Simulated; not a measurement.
# KBe4I: from a guess to a relaxed structure, part 2 of 3

Aim: relax a trial structure of KBe4I and see where it ends.

DFT PBE, scalar-relativistic, plane waves, PAW. The steps go on from the part before.

### 3 Final relaxation

File input.yaml:

```yaml
crystal:
  lattice:
    - [0.0, 3.92736716, 3.92736716]
    - [3.92736716, 0.0, 3.92736716]
    - [3.92736716, 3.92736716, 0.0]
  atoms:
    - { symbol: K, position: [0.5, 0.5, 0.5] }
    - { symbol: Be, position: [0.62482239, 0.1250592, 0.1250592] }
    - { symbol: Be, position: [0.1250592, 0.62482239, 0.1250592] }
    - { symbol: Be, position: [0.1250592, 0.1250592, 0.62482239] }
    - { symbol: Be, position: [0.1250592, 0.1250592, 0.1250592] }
    - { symbol: I, position: [0.75, 0.75, 0.75] }
basis:
  ecutwfc: 420
kpoints:
  mp_grid: { grid: [8, 8, 8] }
hamiltonian:
  xc: pbe
scf:
  occupations: { method: gaussian, width: 0.1 }
output:
  forces: true
  stress: true
  eigenvalues: true
relax:
  adjacent_minimum: "off"
  f_tol: 0.01
  max_steps: 80
  cell: { stress_tol: 0.05 }
```

Started as:

```
$ dft run input.yaml --threads 1 --pin off --max-ram 2560MiB --backend cpu --events-out ev --progress --plain --runs-dir out
```

The program printed:

```text
Warning: RAYON_NUM_THREADS=1 ignored (pool sized by the plan → 1); use --threads N
Engine: dft, x86_64-unknown-linux-gnu
Pseudopotentials: kind: paw
Pseudopotential: K, paw, valence charge 9, recommended cutoff 420 eV (normal), K.paw
Pseudopotential: Be, paw, valence charge 2, recommended cutoff 420 eV (normal), Be.paw
Pseudopotential: I, paw, valence charge 17, recommended cutoff 420 eV (normal), I.paw
Functional definition: PBE
  parameter kappa = 0.804
  parameter beta = 0.06672455060314922
  exchange = pbe_x(kappa = kappa, mu = beta*pi^2/3)
  correlation = pbe_c(beta = beta)
Crystal: 6 atoms, lattice volume = 121.153 Å³
Basis set: ecut = 420 eV, 2421 PW (Γ), exchange–correlation on 80×80×80 points (8 copies of the dense FFT grid, shifted against one another)
Bands: 23, of which v1, the nominal top of the filled ones, is band 17 counted from 1 (16 counted from 0)
Symmetry: 24 space group operations
Space group: F-43m (ITA 216), of the structure as read, at distance tolerance 4.9e-5 Å
k-points: 29 of 512 (time reversal used)
Non-local potential: K, projectors of the file, l = 0: 3, l = 1: 2, l = 2: 2
Non-local potential: Be, projectors of the file, l = 0: 2, l = 1: 2, l = 2: 1
Non-local potential: I, projectors of the file, l = 0: 2, l = 1: 2, l = 2: 2, l = 3: 2
PAW form: soft (Blöchl's): semilocal exchange-correlation on the pseudo side does not see the compensation charge
PAW one-centre angular grid: K, 110 points (default); XC on 64 Gauss nodes
PAW one-centre angular grid: Be, 110 points (default); XC on 64 Gauss nodes
PAW one-centre angular grid: I, 590 points (default); XC on 64 Gauss nodes
Initial density: superposition of atomic densities (neutral atoms: chi_scale 0, normalization atom), corrected by the library's trained network
Initial wavefunctions: pseudopotential atomic-orbital guess
Functional: x = pbe(κ = 0.804, μ = 0.2195149727645171), c = pbe(β = 0.06672455060314922)
SCF iter   1: F=—  HF=-9415.211576 eV  |F-HF|=—  |Δ(HF+E_count)|=         —  Δρ=2.95e-3  dr2=1.51e-2  ethr=1.77e-3  ⟨swp⟩=8.1  Hψ=3718  notcnv=0
preconditioner: auto → Kerker (q_TF=auto, 2.208 Å⁻¹)  [metal: Δε(μ)=0.019 eV  Ē_g=8.951 eV  σ=0.100 eV  W_gap=0.11  n_scr=14 (ndim 8)  ℏωp=15.8 eV  f_vac=0.000  D(μ)=2.76/eV (n_scr^D=14)]
SCF iter   2: F=—  HF=-9415.207509 eV  |F-HF|=—  |Δ(HF+E_count)|=   4.07e-3  Δρ=1.99e-3  dr2=7.45e-3  ethr=4.43e-5  ⟨swp⟩=2.0  Hψ=1208  notcnv=0
SCF iter   3: F=—  HF=-9415.206626 eV  |F-HF|=—  |Δ(HF+E_count)|=   8.83e-4  Δρ=3.92e-4  dr2=4.86e-4  ethr=2.19e-5  ⟨swp⟩=2.0  Hψ=856  notcnv=0  defer=1
SCF iter   4: F=—  HF=-9415.206480 eV  |F-HF|=—  |Δ(HF+E_count)|=   1.46e-4  Δρ=2.22e-4  dr2=1.40e-4  ethr=1.43e-6  ⟨swp⟩=2.2  Hψ=1147  notcnv=0
SCF iter   5: F=—  HF=-9415.206453 eV  |F-HF|=—  |Δ(HF+E_count)|=   2.76e-5  Δρ=6.20e-5  dr2=8.40e-6  ethr=4.12e-7  ⟨swp⟩=2.0  Hψ=1136  notcnv=0
SCF iter   6: F=—  HF=-9415.206402 eV  |F-HF|=—  |Δ(HF+E_count)|=   5.08e-5  Δρ=1.01e-5  dr2=1.89e-7  ethr=2.47e-8  ⟨swp⟩=2.0  Hψ=1121  notcnv=0
SCF iter   7: F=-9415.206402 eV  HF=-9415.206402 eV  |F-HF|=4.58e-9  |Δ(HF+E_count)|=   3.45e-8  Δρ=2.01e-6  dr2=9.81e-9  ethr=2.94e-10  ⟨swp⟩=8.5  Hψ=2923  notcnv=0
SCF 1 converged in 7 iterations: F = -9415.206402 eV  dr2 = 9.81e-9
relax step   1: F+E_penalty+E_count = -9415.20640167 eV  Δ(F+E_penalty+E_count) = +0.000e0 eV  max|allowed force component| = 7.222e-2 eV/Å  Δτ_max = 0.0000 Å  P = -3.954 GPa  Ω = 121.153 Å³  (7 SCF iters, dr2 threshold 1.00e-7 eV, accepted)
Crystal: 6 atoms, lattice volume = 104.284 Å³
Basis set: ecut = 420 eV, 2085 PW (Γ), exchange–correlation on 80×80×80 points (8 copies of the dense FFT grid, shifted against one another)
Initial density: handed on by an earlier stage of this run
Initial wavefunctions: those handed on with the density
iter 1 solved again at ethr=2.01e-3 eV; its pass at ethr=3.10e-3 eV (dr2=6.82e-1 eV) is discarded
SCF iter   1: F=—  HF=-9415.662669 eV  |F-HF|=—  |Δ(HF+E_count)|=         —  Δρ=1.32e-2  dr2=6.82e-1  ethr=2.01e-3  ⟨swp⟩=1.0  Hψ=4482  notcnv=0
preconditioner: auto → Kerker (q_TF=auto, 2.263 Å⁻¹)  [metal: Δε(μ)=0.005 eV  Ē_g=9.287 eV  σ=0.100 eV  W_gap=0.03  n_scr=14 (ndim 8)  ℏωp=17.1 eV  f_vac=0.000  D(μ)=3.40/eV (n_scr^D=26)]
SCF iter   2: F=—  HF=-9415.522357 eV  |F-HF|=—  |Δ(HF+E_count)|=   1.40e-1  Δρ=6.93e-3  dr2=2.00e-1  ethr=2.00e-3  ⟨swp⟩=2.0  Hψ=812  notcnv=0
SCF iter   3: F=—  HF=-9415.467134 eV  |F-HF|=—  |Δ(HF+E_count)|=   5.52e-2  Δρ=1.33e-3  dr2=2.97e-3  ethr=5.87e-4  ⟨swp⟩=2.2  Hψ=1064  notcnv=0  defer=15
SCF iter   4: F=—  HF=-9415.467202 eV  |F-HF|=—  |Δ(HF+E_count)|=   6.78e-5  Δρ=4.81e-4  dr2=3.15e-4  ethr=8.73e-6  ⟨swp⟩=2.0  Hψ=975  notcnv=0  defer=15
SCF iter   5: F=—  HF=-9415.467143 eV  |F-HF|=—  |Δ(HF+E_count)|=   5.86e-5  Δρ=6.06e-5  dr2=8.24e-6  ethr=9.27e-7  ⟨swp⟩=2.3  Hψ=1066  notcnv=0  defer=15
SCF iter   6: F=-9415.467145 eV  HF=-9415.467145 eV  |F-HF|=2.56e-8  |Δ(HF+E_count)|=   1.87e-6  Δρ=1.65e-5  dr2=3.36e-7  ethr=1.76e-9  ⟨swp⟩=9.6  Hψ=3703  notcnv=0
SCF 2 converged in 6 iterations: F = -9415.467145 eV  dr2 = 3.36e-7
relax step   2: F+E_penalty+E_count = -9415.46714492 eV  Δ(F+E_penalty+E_count) = -2.607e-1 eV  max|allowed force component| = 1.378e-1 eV/Å  Δτ_max = 0.0391 Å  P = +0.217 GPa  Ω = 104.284 Å³  energy of the carried Pulay correction = +1.821e-3 eV  (6 SCF iters, dr2 threshold 6.00e-7 eV, accepted)
Crystal: 6 atoms, lattice volume = 101.376 Å³
Basis set: ecut = 420 eV, 1989 PW (Γ), exchange–correlation on 80×80×80 points (8 copies of the dense FFT grid, shifted against one another)
iter 1 solved again at ethr=2.58e-3 eV; its pass at ethr=3.10e-3 eV (dr2=8.76e-1 eV) is discarded
SCF iter   1: F=—  HF=-9415.830378 eV  |F-HF|=—  |Δ(HF+E_count)|=         —  Δρ=1.59e-2  dr2=8.95e-1  ethr=2.58e-3  ⟨swp⟩=1.0  Hψ=4589  notcnv=0
preconditioner: auto → Kerker (q_TF=auto, 2.274 Å⁻¹)  [metal: Δε(μ)=0.030 eV  Ē_g=9.419 eV  σ=0.100 eV  W_gap=0.17  n_scr=14 (ndim 8)  ℏωp=17.3 eV  f_vac=0.000  D(μ)=3.22/eV (n_scr^D=14)]
SCF iter   2: F=—  HF=-9415.649358 eV  |F-HF|=—  |Δ(HF+E_count)|=   1.81e-1  Δρ=9.46e-3  dr2=3.17e-1  ethr=2.58e-3  ⟨swp⟩=1.8  Hψ=717  notcnv=0
SCF iter   3: F=—  HF=-9415.549592 eV  |F-HF|=—  |Δ(HF+E_count)|=   9.98e-2  Δρ=1.04e-3  dr2=2.63e-3  ethr=9.31e-4  ⟨swp⟩=2.0  Hψ=1071  notcnv=0  defer=20
SCF iter   4: F=—  HF=-9415.548792 eV  |F-HF|=—  |Δ(HF+E_count)|=   8.00e-4  Δρ=3.04e-4  dr2=1.72e-4  ethr=7.74e-6  ⟨swp⟩=2.0  Hψ=878  notcnv=0  defer=20
SCF iter   5: F=—  HF=-9415.548759 eV  |F-HF|=—  |Δ(HF+E_count)|=   3.27e-5  Δρ=7.88e-5  dr2=9.60e-6  ethr=5.06e-7  ⟨swp⟩=2.0  Hψ=941  notcnv=0  defer=20
SCF iter   6: F=—  HF=-9415.548758 eV  |F-HF|=—  |Δ(HF+E_count)|=   1.49e-6  Δρ=1.51e-5  dr2=6.13e-7  ethr=1.76e-9  ⟨swp⟩=10.1  Hψ=3468  notcnv=0
SCF iter   7: F=-9415.548757 eV  HF=-9415.548757 eV  |F-HF|=2.42e-8  |Δ(HF+E_count)|=   1.57e-7  Δρ=4.12e-6  dr2=4.22e-8  ethr=1.76e-9  ⟨swp⟩=4.0  Hψ=1830  notcnv=0
SCF 3 converged in 7 iterations: F = -9415.548757 eV  dr2 = 4.22e-8
relax step   3: F+E_penalty+E_count = -9415.54875747 eV  Δ(F+E_penalty+E_count) = -8.161e-2 eV  max|allowed force component| = 8.296e-2 eV/Å  Δτ_max = 0.1951 Å  P = +3.214 GPa  Ω = 101.376 Å³  energy of the carried Pulay correction = +2.163e-3 eV  (7 SCF iters, dr2 threshold 6.00e-7 eV, accepted)
Crystal: 6 atoms, lattice volume = 107.690 Å³
iter 1 solved again at ethr=7.89e-4 eV; its pass at ethr=3.10e-3 eV (dr2=2.68e-1 eV) is discarded
SCF iter   1: F=—  HF=-9415.688204 eV  |F-HF|=—  |Δ(HF+E_count)|=         —  Δρ=7.98e-3  dr2=2.70e-1  ethr=7.89e-4  ⟨swp⟩=1.2  Hψ=4075  notcnv=0
preconditioner: auto → Kerker (q_TF=auto, 2.251 Å⁻¹)  [metal: Δε(μ)=0.039 eV  Ē_g=9.334 eV  σ=0.100 eV  W_gap=0.22  n_scr=14 (ndim 8)  ℏωp=16.8 eV  f_vac=0.000  D(μ)=3.88/eV (n_scr^D=26)]
SCF iter   2: F=—  HF=-9415.633248 eV  |F-HF|=—  |Δ(HF+E_count)|=   5.50e-2  Δρ=4.47e-3  dr2=8.80e-2  ethr=7.89e-4  ⟨swp⟩=2.0  Hψ=786  notcnv=0
SCF iter   3: F=—  HF=-9415.607966 eV  |F-HF|=—  |Δ(HF+E_count)|=   2.53e-2  Δρ=7.69e-4  dr2=8.48e-4  ethr=2.59e-4  ⟨swp⟩=2.1  Hψ=971  notcnv=0
SCF iter   4: F=—  HF=-9415.607967 eV  |F-HF|=—  |Δ(HF+E_count)|=   1.42e-6  Δρ=2.54e-4  dr2=1.02e-4  ethr=2.49e-6  ⟨swp⟩=1.9  Hψ=1034  notcnv=0
SCF iter   5: F=—  HF=-9415.607964 eV  |F-HF|=—  |Δ(HF+E_count)|=   3.06e-6  Δρ=4.60e-5  dr2=5.82e-6  ethr=2.99e-7  ⟨swp⟩=2.0  Hψ=974  notcnv=0
SCF iter   6: F=-9415.607964 eV  HF=-9415.607964 eV  |F-HF|=1.37e-7  |Δ(HF+E_count)|=   1.47e-7  Δρ=1.53e-5  dr2=3.81e-7  ethr=1.76e-9  ⟨swp⟩=8.5  Hψ=3290  notcnv=0
SCF 4 converged in 6 iterations: F = -9415.607964 eV  dr2 = 3.81e-7
relax step   4: F+E_penalty+E_count = -9415.60796389 eV  Δ(F+E_penalty+E_count) = -5.921e-2 eV  max|allowed force component| = 8.810e-2 eV/Å  Δτ_max = 0.0330 Å  P = +0.114 GPa  Ω = 107.690 Å³  energy of the carried Pulay correction = +1.432e-3 eV  (6 SCF iters, dr2 threshold 6.00e-7 eV, accepted)
Crystal: 6 atoms, lattice volume = 111.979 Å³
Basis set: ecut = 420 eV, 2133 PW (Γ), exchange–correlation on 80×80×80 points (8 copies of the dense FFT grid, shifted against one another)
iter 1 solved again at ethr=2.91e-4 eV; its pass at ethr=3.10e-3 eV (dr2=9.91e-2 eV) is discarded
SCF iter   1: F=—  HF=-9415.669156 eV  |F-HF|=—  |Δ(HF+E_count)|=         —  Δρ=5.67e-3  dr2=1.01e-1  ethr=2.91e-4  ⟨swp⟩=1.3  Hψ=4298  notcnv=0
preconditioner: auto → Kerker (q_TF=auto, 2.237 Å⁻¹)  [metal: Δε(μ)=0.032 eV  Ē_g=9.181 eV  σ=0.100 eV  W_gap=0.18  n_scr=14 (ndim 8)  ℏωp=16.5 eV  f_vac=0.000  D(μ)=3.18/eV (n_scr^D=14)]
SCF iter   2: F=—  HF=-9415.648073 eV  |F-HF|=—  |Δ(HF+E_count)|=   2.11e-2  Δρ=3.37e-3  dr2=3.69e-2  ethr=2.91e-4  ⟨swp⟩=1.0  Hψ=667  notcnv=0
SCF iter   3: F=—  HF=-9415.636083 eV  |F-HF|=—  |Δ(HF+E_count)|=   1.20e-2  Δρ=3.84e-4  dr2=2.50e-4  ethr=1.09e-4  ⟨swp⟩=2.0  Hψ=842  notcnv=0
SCF iter   4: F=—  HF=-9415.636092 eV  |F-HF|=—  |Δ(HF+E_count)|=   8.91e-6  Δρ=1.40e-4  dr2=3.51e-5  ethr=7.36e-7  ⟨swp⟩=2.0  Hψ=885  notcnv=0
SCF iter   5: F=—  HF=-9415.636086 eV  |F-HF|=—  |Δ(HF+E_count)|=   6.34e-6  Δρ=2.74e-5  dr2=2.73e-6  ethr=1.03e-7  ⟨swp⟩=2.1  Hψ=1004  notcnv=0
SCF iter   6: F=-9415.636085 eV  HF=-9415.636085 eV  |F-HF|=8.04e-8  |Δ(HF+E_count)|=   5.19e-7  Δρ=8.38e-6  dr2=1.67e-7  ethr=1.43e-9  ⟨swp⟩=7.1  Hψ=3081  notcnv=0
SCF 5 converged in 6 iterations: F = -9415.636085 eV  dr2 = 1.67e-7
relax step   5: F+E_penalty+E_count = -9415.63608502 eV  Δ(F+E_penalty+E_count) = -2.812e-2 eV  max|allowed force component| = 7.228e-3 eV/Å  Δτ_max = 0.0828 Å  P = +0.278 GPa  Ω = 111.979 Å³  energy of the carried Pulay correction = +9.577e-4 eV  (6 SCF iters, dr2 threshold 4.85e-7 eV, accepted)
Crystal: 6 atoms, lattice volume = 113.205 Å³
Basis set: ecut = 420 eV, 2229 PW (Γ), exchange–correlation on 80×80×80 points (8 copies of the dense FFT grid, shifted against one another)
iter 1 solved again at ethr=1.07e-5 eV; its pass at ethr=3.10e-3 eV (dr2=3.65e-3 eV) is discarded
SCF iter   1: F=—  HF=-9415.638236 eV  |F-HF|=—  |Δ(HF+E_count)|=         —  Δρ=9.93e-4  dr2=3.87e-3  ethr=1.07e-5  ⟨swp⟩=3.0  Hψ=4020  notcnv=0
preconditioner: auto → Kerker (q_TF=auto, 2.233 Å⁻¹)  [metal: Δε(μ)=0.047 eV  Ē_g=9.134 eV  σ=0.100 eV  W_gap=0.25  n_scr=14 (ndim 8)  ℏωp=16.4 eV  f_vac=0.000  D(μ)=3.24/eV (n_scr^D=14)]
SCF iter   2: F=—  HF=-9415.637446 eV  |F-HF|=—  |Δ(HF+E_count)|=   7.90e-4  Δρ=5.01e-4  dr2=1.02e-3  ethr=1.07e-5  ⟨swp⟩=1.0  Hψ=667  notcnv=0
SCF iter   3: F=—  HF=-9415.637159 eV  |F-HF|=—  |Δ(HF+E_count)|=   2.87e-4  Δρ=1.16e-4  dr2=2.47e-5  ethr=3.01e-6  ⟨swp⟩=2.0  Hψ=794  notcnv=0
SCF iter   4: F=—  HF=-9415.637178 eV  |F-HF|=—  |Δ(HF+E_count)|=   1.91e-5  Δρ=4.46e-5  dr2=3.24e-6  ethr=7.26e-8  ⟨swp⟩=2.0  Hψ=843  notcnv=0
SCF iter   5: F=-9415.637178 eV  HF=-9415.637178 eV  |F-HF|=2.27e-8  |Δ(HF+E_count)|=   5.46e-7  Δρ=6.24e-6  dr2=1.04e-7  ethr=5.68e-10  ⟨swp⟩=4.3  Hψ=3431  notcnv=0
SCF 6 converged in 5 iterations: F = -9415.637178 eV  dr2 = 1.04e-7
relax step   6: F+E_penalty+E_count = -9415.63717765 eV  Δ(F+E_penalty+E_count) = -1.093e-3 eV  max|allowed force component| = 6.213e-4 eV/Å  Δτ_max = 0.0075 Å  P = +0.099 GPa  Ω = 113.205 Å³  energy of the carried Pulay correction = +8.254e-4 eV  (5 SCF iters, dr2 threshold 1.93e-7 eV, accepted)
Crystal: 6 atoms, lattice volume = 114.202 Å³
iter 1 solved again at ethr=7.03e-6 eV; its pass at ethr=3.10e-3 eV (dr2=2.39e-3 eV) is discarded
SCF iter   1: F=—  HF=-9415.638113 eV  |F-HF|=—  |Δ(HF+E_count)|=         —  Δρ=8.35e-4  dr2=2.53e-3  ethr=7.03e-6  ⟨swp⟩=2.9  Hψ=3977  notcnv=0
preconditioner: auto → Kerker (q_TF=auto, 2.229 Å⁻¹)  [metal: Δε(μ)=0.033 eV  Ē_g=9.104 eV  σ=0.100 eV  W_gap=0.18  n_scr=14 (ndim 8)  ℏωp=16.3 eV  f_vac=0.000  D(μ)=3.17/eV (n_scr^D=14)]
SCF iter   2: F=—  HF=-9415.637591 eV  |F-HF|=—  |Δ(HF+E_count)|=   5.22e-4  Δρ=4.35e-4  dr2=7.06e-4  ethr=7.03e-6  ⟨swp⟩=1.0  Hψ=667  notcnv=0
SCF iter   3: F=—  HF=-9415.637385 eV  |F-HF|=—  |Δ(HF+E_count)|=   2.06e-4  Δρ=9.52e-5  dr2=1.81e-5  ethr=2.08e-6  ⟨swp⟩=2.0  Hψ=799  notcnv=0
SCF iter   4: F=—  HF=-9415.637403 eV  |F-HF|=—  |Δ(HF+E_count)|=   1.80e-5  Δρ=3.50e-5  dr2=2.09e-6  ethr=5.32e-8  ⟨swp⟩=2.0  Hψ=842  notcnv=0
SCF iter   5: F=—  HF=-9415.637403 eV  |F-HF|=—  |Δ(HF+E_count)|=   3.89e-7  Δρ=5.52e-6  dr2=8.41e-8  ethr=6.15e-9  ⟨swp⟩=2.3  Hψ=1140  notcnv=0
SCF iter   6: F=-9415.637403 eV  HF=-9415.637403 eV  |F-HF|=1.95e-9  |Δ(HF+E_count)|=   6.79e-9  Δρ=1.55e-6  dr2=4.97e-9  ethr=7.25e-11  ⟨swp⟩=6.0  Hψ=2842  notcnv=0
SCF 7 converged in 6 iterations: F = -9415.637403 eV  dr2 = 4.97e-9
relax step   7: F+E_penalty+E_count = -9415.63740263 eV  Δ(F+E_penalty+E_count) = -2.250e-4 eV  max|allowed force component| = 2.593e-4 eV/Å  Δτ_max = 0.0082 Å  P = +0.018 GPa  Ω = 114.202 Å³  energy of the carried Pulay correction = +7.188e-4 eV  (6 SCF iters, dr2 threshold 2.46e-8 eV, accepted)
Initial wavefunctions: pseudopotential atomic-orbital guess (no wavefunctions were taken with the density)
iter 1 solved again at ethr=1.88e-6 eV; its pass at ethr=3.10e-3 eV (dr2=6.39e-4 eV) is discarded
SCF iter   1: F=—  HF=-9415.636705 eV  |F-HF|=—  |Δ(HF+E_count)|=         —  Δρ=3.30e-5  dr2=1.75e-7  ethr=1.88e-6  ⟨swp⟩=3.0  Hψ=5271  notcnv=0
eigensolver tolerance schedule: the retry pair's looser diagonalisation over-reported the residual by 3653.75 of it (diagonalisation noise at an unbounded share of the residual, at the tolerance the schedule requests for it); recorded, not acted on — ethr = c·dr2/N_el stays at c = 1.0e-1
preconditioner: auto → Kerker (q_TF=auto, 2.229 Å⁻¹)  [metal: Δε(μ)=0.036 eV  Ē_g=9.098 eV  σ=0.100 eV  W_gap=0.20  n_scr=14 (ndim 8)  ℏωp=16.3 eV  f_vac=0.000  D(μ)=3.20/eV (n_scr^D=14)]
SCF iter   2: F=—  HF=-9415.636724 eV  |F-HF|=—  |Δ(HF+E_count)|=   1.93e-5  Δρ=1.81e-5  dr2=5.40e-8  ethr=5.15e-10  ⟨swp⟩=2.9  Hψ=1431  notcnv=0
SCF iter   3: F=—  HF=-9415.636724 eV  |F-HF|=—  |Δ(HF+E_count)|=   2.23e-7  Δρ=2.47e-6  dr2=2.66e-9  ethr=1.59e-10  ⟨swp⟩=2.0  Hψ=1155  notcnv=0
SCF iter   4: F=—  HF=-9415.636724 eV  |F-HF|=—  |Δ(HF+E_count)|=   4.45e-9  Δρ=4.03e-7  dr2=2.61e-10  ethr=7.82e-12  ⟨swp⟩=2.0  Hψ=989  notcnv=0
SCF iter   5: F=-9415.636724 eV  HF=-9415.636724 eV  |F-HF|=3.64e-11  |Δ(HF+E_count)|=  2.00e-11  Δρ=1.25e-7  dr2=5.75e-11  ethr=1.00e-12  ⟨swp⟩=5.7  Hψ=2646  notcnv=0
SCF 8 converged in 5 iterations: F = -9415.636724 eV  dr2 = 5.75e-11
relax step   8: F+E_penalty+E_count = -9415.63672442 eV  Δ(F+E_penalty+E_count) = +6.782e-4 eV  max|allowed force component| = 2.115e-4 eV/Å  Δτ_max = 0.0000 Å  P = +0.015 GPa  Ω = 114.202 Å³  stress off target by 1.54e-2 GPa  SCF on the basis re-selected at this cell (its energy is not comparable with the rows above)  (5 SCF iters)
basis re-selected at this cell: Δ(F+E_penalty+E_count) = +6.782e-4 eV, ΔP = -0.003 GPa vs the last step (what re-selecting the basis moved, of the pressure what is left beyond the Pulay correction that the steps carried, after the strain that the cell walked since its last selection, with what the two solves' SCF thresholds leave and, on support functions, any second-order correction that the steps lacked; it is no measure of the basis error at this ecutwfc). This SCF's stress stands 1.54e-2 GPa from its target on what of the cell is left free (relax.cell.stress_tol is 5.00e-2 GPa) and its largest allowed force component is 2.12e-4 eV/Å (relax.f_tol is 1.00e-2 eV/Å): within both
SCF converged after 5 iterations
Free energy (F): -9415.636724 eV
Harris-Foulkes:  -9415.636724 eV  (|F-HF|=3.64e-11)
Internal energy: -9415.620701 eV  (E = F + TS)
E sigma→0 (E₀):  -9415.628713 eV
Entropy (-TS):   -0.016023 eV (-2.671 meV/atom)
Fermi energy:    6.244676 eV
--- Per-component energies (eV) ---
  E_band       = -464.840746
  E_kinetic    = 509.775810
  E_local      = -2824.381126  (includes V_loc(G=0)·N_el)
  E_nonlocal   = -59.224760
  E_hartree    = 1361.810610
  E_xc         = -334.876093
  E_vxc        = -367.144322  (∫ρ·V_xc dr)
  E_paw        = -5834.101135  (= ΣΔE_a)
  E_vpaw       = -447.487434  (= ΣTr[D̂ρ^β])
  E_aug_tail   = 0.000005  (compensation charges beyond the density's cutoff)
  E_ewald      = -2234.624012
  E_smearing   = -0.016023  (= −TS)
  E_closure    = -0.000000  (closes the sum)
  Σ components = -9415.636724   (vs F -9415.636724, Δ=0.00e0)
--- Forces (eV/Å), atoms counted from 1 ---
  atom   1  K     -0.00000000     0.00000000    -0.00000000
  atom   2  Be    -0.00021154     0.00021154     0.00021154
  atom   3  Be     0.00021154    -0.00021154     0.00021154
  atom   4  Be     0.00021154     0.00021154    -0.00021154
  atom   5  Be    -0.00021154    -0.00021154    -0.00021154
  atom   6  I     -0.00000000     0.00000000    -0.00000000
  max |Σ_I F_I| component: 5.21e-17 eV/Å
--- Stress (GPa, compression-positive) ---
        0.015387      -0.000000      -0.000000
       -0.000000       0.015387      -0.000000
       -0.000000       0.000000       0.015387
  P = ⅓ Tr σ = 0.0154 GPa (0.154 kbar)
--- Band table (eV; the first three rows and the last of 29) ---
  k-point 0: bands = ["-40.0435", "-40.0435", "-40.0435", "-40.0360", "-40.0360", "-23.7202", "-7.6402", "-7.3599", "-7.3599", "-7.3599", "0.3215", "1.9749", "1.9749", "1.9749", "4.5695", "6.5742", "6.5742", "6.5742", "6.6468", "6.6468", "7.0651", "7.0651", "7.0651"]
  k-point 1: bands = ["-40.0435", "-40.0435", "-40.0435", "-40.0360", "-40.0360", "-23.7199", "-7.7221", "-7.3617", "-7.3617", "-7.2665", "0.1749", "1.9845", "1.9845", "2.1629", "4.3597", "5.8920", "5.8920", "6.5103", "7.0697", "7.0697", "7.4424", "7.5917", "7.5917"]
  k-point 2: bands = ["-40.0435", "-40.0435", "-40.0435", "-40.0360", "-40.0360", "-23.7194", "-7.8402", "-7.3659", "-7.3659", "-7.1209", "-0.0721", "2.0077", "2.0077", "2.4440", "4.0327", "5.3531", "5.3531", "6.3742", "7.3531", "7.3531", "8.4403", "8.5903", "8.5903"]
  k-point 28: bands = ["-40.0435", "-40.0435", "-40.0435", "-40.0360", "-40.0360", "-23.7182", "-7.9903", "-7.4074", "-7.3897", "-6.8628", "0.3367", "0.9196", "1.1731", "2.4123", "4.8393", "5.4212", "6.6359", "6.7603", "7.7612", "7.9827", "8.1925", "9.8296", "10.5367"]
--- Relaxed structure (7 steps of the walk, 7 accepted, 1 SCFs on fresh bases) ---
  F+E_penalty+E_count = -9415.63672442 eV   max|allowed force component| = 2.115e-4 eV/Å   (the final SCF, on the basis selected at the relaxed cell)
  cell:  # Å, volume = 114.2017 Å³
    - [9.248100239705495e-33, 3.8507690897786446, 3.850769089778645]
    - [3.8507690897786446, 2.4712554359543614e-33, 3.850769089778645]
    - [3.8507690897786446, 3.8507690897786446, 6.522076202106356e-33]
  atoms:
    - { symbol: K, position: [0.5, 0.5, 0.5] }
    - { symbol: Be, position: [0.558752229173231, 0.14708259027558962, 0.14708259027558968] }
    - { symbol: Be, position: [0.14708259027558965, 0.558752229173231, 0.1470825902755898] }
    - { symbol: Be, position: [0.14708259027558968, 0.14708259027558968, 0.5587522291732311] }
    - { symbol: Be, position: [0.14708259027558965, 0.1470825902755897, 0.14708259027558968] }
    - { symbol: I, position: [0.75, 0.75, 0.7500000000000002] }
```

Run time: 19 s. Hardware: 1 thread of AMD EPYC 9R45 (Zen 5), shared host; peak memory 0.46 GiB.

Relaxation path:

```csv
step,E - E(step 1) (eV/cell),largest force component (eV/Å),pressure (GPa),volume (Å³)
1,0.0000,0.0722,-3.95,121.15
2,-0.2607,0.1378,0.22,104.28
3,-0.3424,0.0830,3.21,101.38
4,-0.4016,0.0881,0.11,107.69
5,-0.4297,0.0072,0.28,111.98
6,-0.4308,0.0006,0.10,113.21
7,-0.4310,0.0003,0.02,114.20
8,-0.4303,0.0002,0.02,114.20
```

Step 1 is the start. Step 8 repeats the geometry before it on a plane-wave basis chosen anew for that cell, so its energy need not be comparable with the rows above.

Lengths and angles in the start's conventional setting:

|  | before | after | change |
| --- | --- | --- | --- |
| a (Å) | 7.855 | 7.702 | -2.0 % |
| b (Å) | 7.855 | 7.702 | -2.0 % |
| c (Å) | 7.855 | 7.702 | -2.0 % |
| volume (Å³/atom) | 20.19 | 19.03 | -5.7 % |
| shortest distance (Å) | 2.776 | 2.242 | -19.2 % |
| space group (0.01 Å) | F-43m | F-43m | same |

Forces and stress were held to the start's 24 operations: a distortion of lower symmetry was not tested.

[end of part 2 of 3]
